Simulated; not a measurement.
# In3Sb: tests of the settings, part 2 of 2

This session on In3Sb sets out to see how the mixing step moves the results, then see how the length of the Broyden history moves the results.

DFT PBEsol, scalar-relativistic, plane waves, PAW.

## (9) Length of the Broyden history: 1

Input file input.yaml:

```yaml
crystal:
  lattice:
    - [4.836962, 0.0, 0.0]
    - [0.0, 4.836962, 0.0]
    - [0.0, 0.0, 4.836962]
  atoms:
    - { symbol: In, position: [0.5, 0.5, 0.0] }
    - { symbol: In, position: [0.5, 0.0, 0.5] }
    - { symbol: In, position: [0.0, 0.5, 0.5] }
    - { symbol: Sb, position: [0.0, 0.0, 0.0] }
basis:
  ecutwfc: 420
kpoints:
  mp_grid: { grid: [10, 10, 10] }
hamiltonian:
  xc: pbesol
scf:
  occupations: { method: gaussian, width: 0.1 }
  mixing: { ndim: 1, algorithm: broyden }
  max_iter: 120
  lower_state_search: "off"
  initial_density: { chi_scale: 0, normalization: atom }
output:
  forces: true
  stress: true
  eigenvalues: true
```

Run with:

```sh
$ dft run input.yaml --threads 1 --pin off --max-ram 2560MiB --backend cpu --events-out ev --progress --plain --runs-dir out
```

What it wrote (excerpt; [...] marks lines left out):

```text
Warning: RAYON_NUM_THREADS=1 ignored (pool sized by the plan → 1); use --threads N
[...]
Pseudopotentials: kind: paw
Pseudopotential: In, paw, valence charge 13, recommended cutoff 420 eV (normal), In.paw
Pseudopotential: Sb, paw, valence charge 15, recommended cutoff 420 eV (normal), Sb.paw
Functional definition: PBEsol
[...]
Crystal: 4 atoms, lattice volume = 113.167 Å³
Basis set: ecut = 420 eV, 2205 PW (Γ), exchange–correlation on 72×72×72 points (8 copies of the dense FFT grid, shifted against one another)
Bands: 33, of which v1, the nominal top of the filled ones, is band 27 counted from 1 (26 counted from 0)
Symmetry: 48 space group operations
Space group: Pm-3m (ITA 221), of the structure as read, at distance tolerance 4.8e-5 Å
k-points: 56 of 1000
[...]
SCF converged after 12 iterations
Stability not checked: this state was not tested for a lower state beside it, because the mixer in use, unlike msr1, does not test its closes by its own steps (another_mixer; see scf.mixing.algorithm and scf.lower_state_search)
Free energy (F): -22984.139626 eV
[...]
E sigma→0 (E₀):  -22984.133187 eV
Entropy (-TS):   -0.012877 eV (-3.219 meV/atom)
Fermi energy:    9.299125 eV
[...]
--- Forces (eV/Å), atoms counted from 1 ---
  atom   1  In     0.00000000    -0.00000000    -0.00000000
  atom   2  In     0.00000000    -0.00000000    -0.00000000
  atom   3  In     0.00000000     0.00000000    -0.00000000
  atom   4  Sb     0.00000000    -0.00000000     0.00000000
[...]
--- Stress (GPa, compression-positive) ---
       -2.700013       0.000000       0.000000
        0.000000      -2.700013       0.000000
        0.000000       0.000000      -2.700013
  P = ⅓ Tr σ = -2.7000 GPa (-27.000 kbar)
--- Band table (eV; the first three rows and the last of 56) ---
[...]
```

Wall time 31 s (1 thread of Intel Xeon at 2.50GHz (Skylake/Cascade Lake), shared host); peak memory 0.46 GiB.

This run gives -5746.0333 eV/atom at zero smearing, pressure -2.70 GPa and no gap on the mesh.

## (10) Length of the Broyden history set to 3

input.yaml: that of step 9 with these lines changed.

```diff
@@ -18,3 +18,3 @@
   occupations: { method: gaussian, width: 0.1 }
-  mixing: { ndim: 1, algorithm: broyden }
+  mixing: { ndim: 3, algorithm: broyden }
   max_iter: 120
```

Run with:

```sh
$ dft run input.yaml --threads 1 --pin off --max-ram 2560MiB --backend cpu --events-out ev --progress --plain --runs-dir out
```

What it wrote (excerpt; [...] marks lines left out):

```text
Warning: RAYON_NUM_THREADS=1 ignored (pool sized by the plan → 1); use --threads N
[...]
[... 4 set-up lines as earlier in the session ...]
[...]
Crystal: 4 atoms, lattice volume = 113.167 Å³
Basis set: ecut = 420 eV, 2205 PW (Γ), exchange–correlation on 72×72×72 points (8 copies of the dense FFT grid, shifted against one another)
Bands: 33, of which v1, the nominal top of the filled ones, is band 27 counted from 1 (26 counted from 0)
[... 2 set-up lines as earlier in the session ...]
k-points: 56 of 1000
[...]
SCF converged after 9 iterations
Stability not checked: this state was not tested for a lower state beside it, because the mixer in use, unlike msr1, does not test its closes by its own steps (another_mixer; see scf.mixing.algorithm and scf.lower_state_search)
Free energy (F): -22984.139626 eV
[...]
E sigma→0 (E₀):  -22984.133187 eV
Entropy (-TS):   -0.012878 eV (-3.219 meV/atom)
Fermi energy:    9.299176 eV
[...]
--- Forces (eV/Å), atoms counted from 1 ---
  atom   1  In     0.00000000    -0.00000000     0.00000000
  atom   2  In     0.00000000    -0.00000000    -0.00000000
  atom   3  In     0.00000000     0.00000000     0.00000000
  atom   4  Sb     0.00000000    -0.00000000     0.00000000
[...]
--- Stress (GPa, compression-positive) ---
       -2.700125       0.000000       0.000000
        0.000000      -2.700125       0.000000
        0.000000       0.000000      -2.700125
  P = ⅓ Tr σ = -2.7001 GPa (-27.001 kbar)
--- Band table (eV; the first three rows and the last of 56) ---
[...]
```

It took 24 s on 1 thread of Intel Xeon at 2.50GHz (Skylake/Cascade Lake), shared host; peak memory 0.47 GiB.

This run gives -5746.0333 eV/atom at zero smearing, pressure -2.70 GPa and no gap on the mesh.

## (11) Length of the Broyden history: 8

input.yaml: that of step 10 with these lines changed.

```diff
@@ -18,3 +18,3 @@
   occupations: { method: gaussian, width: 0.1 }
-  mixing: { ndim: 3, algorithm: broyden }
+  mixing: { ndim: 8, algorithm: broyden }
   max_iter: 120
```

Run with:

```sh
$ dft run input.yaml --threads 1 --pin off --max-ram 2560MiB --backend cpu --events-out ev --progress --plain --runs-dir out
```

What it wrote (excerpt; [...] marks lines left out):

```text
Warning: RAYON_NUM_THREADS=1 ignored (pool sized by the plan → 1); use --threads N
[...]
[... 4 set-up lines as earlier in the session ...]
[...]
Crystal: 4 atoms, lattice volume = 113.167 Å³
Basis set: ecut = 420 eV, 2205 PW (Γ), exchange–correlation on 72×72×72 points (8 copies of the dense FFT grid, shifted against one another)
Bands: 33, of which v1, the nominal top of the filled ones, is band 27 counted from 1 (26 counted from 0)
[... 2 set-up lines as earlier in the session ...]
k-points: 56 of 1000
[...]
SCF converged after 9 iterations
Stability not checked: this state was not tested for a lower state beside it, because the mixer in use, unlike msr1, does not test its closes by its own steps (another_mixer; see scf.mixing.algorithm and scf.lower_state_search)
Free energy (F): -22984.139626 eV
[...]
E sigma→0 (E₀):  -22984.133187 eV
Entropy (-TS):   -0.012877 eV (-3.219 meV/atom)
Fermi energy:    9.299133 eV
[...]
--- Forces (eV/Å), atoms counted from 1 ---
  atom   1  In     0.00000000     0.00000000     0.00000000
  atom   2  In    -0.00000000    -0.00000000     0.00000000
  atom   3  In     0.00000000     0.00000000     0.00000000
  atom   4  Sb    -0.00000000    -0.00000000    -0.00000000
[...]
--- Stress (GPa, compression-positive) ---
       -2.700033      -0.000000       0.000000
       -0.000000      -2.700033       0.000000
        0.000000      -0.000000      -2.700033
  P = ⅓ Tr σ = -2.7000 GPa (-27.000 kbar)
--- Band table (eV; the first three rows and the last of 56) ---
[...]
```

It took 30 s on 1 thread of Intel Xeon at 2.50GHz (Skylake/Cascade Lake), shared host; peak memory 0.47 GiB.

Result: -5746.0333 eV/atom at zero smearing, pressure -2.70 GPa and no gap on the mesh.

## (12) Length of the Broyden history set to 16

input.yaml: that of step 11 with these lines changed.

```diff
@@ -18,3 +18,3 @@
   occupations: { method: gaussian, width: 0.1 }
-  mixing: { ndim: 8, algorithm: broyden }
+  mixing: { ndim: 16, algorithm: broyden }
   max_iter: 120
```

Run with:

```sh
$ dft run input.yaml --threads 1 --pin off --max-ram 2560MiB --backend cpu --events-out ev --progress --plain --runs-dir out
```

What it wrote (excerpt; [...] marks lines left out):

```text
Warning: RAYON_NUM_THREADS=1 ignored (pool sized by the plan → 1); use --threads N
[...]
[... 4 set-up lines as earlier in the session ...]
[...]
Crystal: 4 atoms, lattice volume = 113.167 Å³
Basis set: ecut = 420 eV, 2205 PW (Γ), exchange–correlation on 72×72×72 points (8 copies of the dense FFT grid, shifted against one another)
Bands: 33, of which v1, the nominal top of the filled ones, is band 27 counted from 1 (26 counted from 0)
[... 2 set-up lines as earlier in the session ...]
k-points: 56 of 1000
[...]
SCF converged after 9 iterations
Stability not checked: this state was not tested for a lower state beside it, because the mixer in use, unlike msr1, does not test its closes by its own steps (another_mixer; see scf.mixing.algorithm and scf.lower_state_search)
Free energy (F): -22984.139626 eV
[...]
E sigma→0 (E₀):  -22984.133187 eV
Entropy (-TS):   -0.012877 eV (-3.219 meV/atom)
Fermi energy:    9.299133 eV
[...]
--- Forces (eV/Å), atoms counted from 1 ---
  atom   1  In     0.00000000     0.00000000     0.00000000
  atom   2  In    -0.00000000    -0.00000000     0.00000000
  atom   3  In     0.00000000     0.00000000     0.00000000
  atom   4  Sb    -0.00000000    -0.00000000    -0.00000000
[...]
--- Stress (GPa, compression-positive) ---
       -2.700033      -0.000000       0.000000
       -0.000000      -2.700033       0.000000
        0.000000      -0.000000      -2.700033
  P = ⅓ Tr σ = -2.7000 GPa (-27.000 kbar)
--- Band table (eV; the first three rows and the last of 56) ---
[...]
```

Run time: 28 s. Hardware: 1 thread of Intel Xeon at 2.50GHz (Skylake/Cascade Lake), shared host; peak memory 0.47 GiB.

Read-out: -5746.0333 eV/atom at zero smearing, pressure -2.70 GPa and no gap on the mesh.

## (13) What the length of the Broyden history changes

All start from plain superposed atomic densities. The mixer is switched to Broyden's for this series.

```
length of the Broyden history  converged  SCF cycles  energy above the lowest (meV/atom)  CPU time
                            1        yes          12                                0.00      31 s
                            3        yes           9                                0.00      24 s
                            8        yes           9                                0.00      30 s
                           16        yes           9                                0.00      28 s
```

Times: CPU seconds on a shared machine, a rough guide.

Residual dr2 (eV) at cycles 1, 3, 5 and 9:

```
length of the Broyden history        1        3        5        9
                            1  3.8e-01  9.0e-03  2.9e-04  2.0e-06
                            3  3.8e-01  9.0e-03  2.7e-04  7.0e-08
                            8  3.8e-01  9.0e-03  2.7e-04  1.5e-08
                           16  3.8e-01  9.0e-03  2.7e-04  1.5e-08
```

## (14) Summary of results

The summary covers parts 1 to 2.

```
                                    quantity               value
                  fewest cycles, mixing step    7 with 0.6 and 1
fewest cycles, length of the Broyden history  9 with 3, 8 and 16
```

In words: Cycles by mixing step: 7 for 0.6 and 1, up to 8 for 0.05, 0.2 and 0.4. A difference of one cycle can be an accident of the threshold. The converged energies agree, as they must where the state is the same. The default mixer learns its step from the history of residuals, so the typed step mostly sets the first cycles. Cycles by length of the Broyden history: 9 for 3, 8 and 16, up to 12 for 1. All converged runs end on the same energy: here the setting changes the path, not the answer. Spin-orbit coupling is left out for Sb.
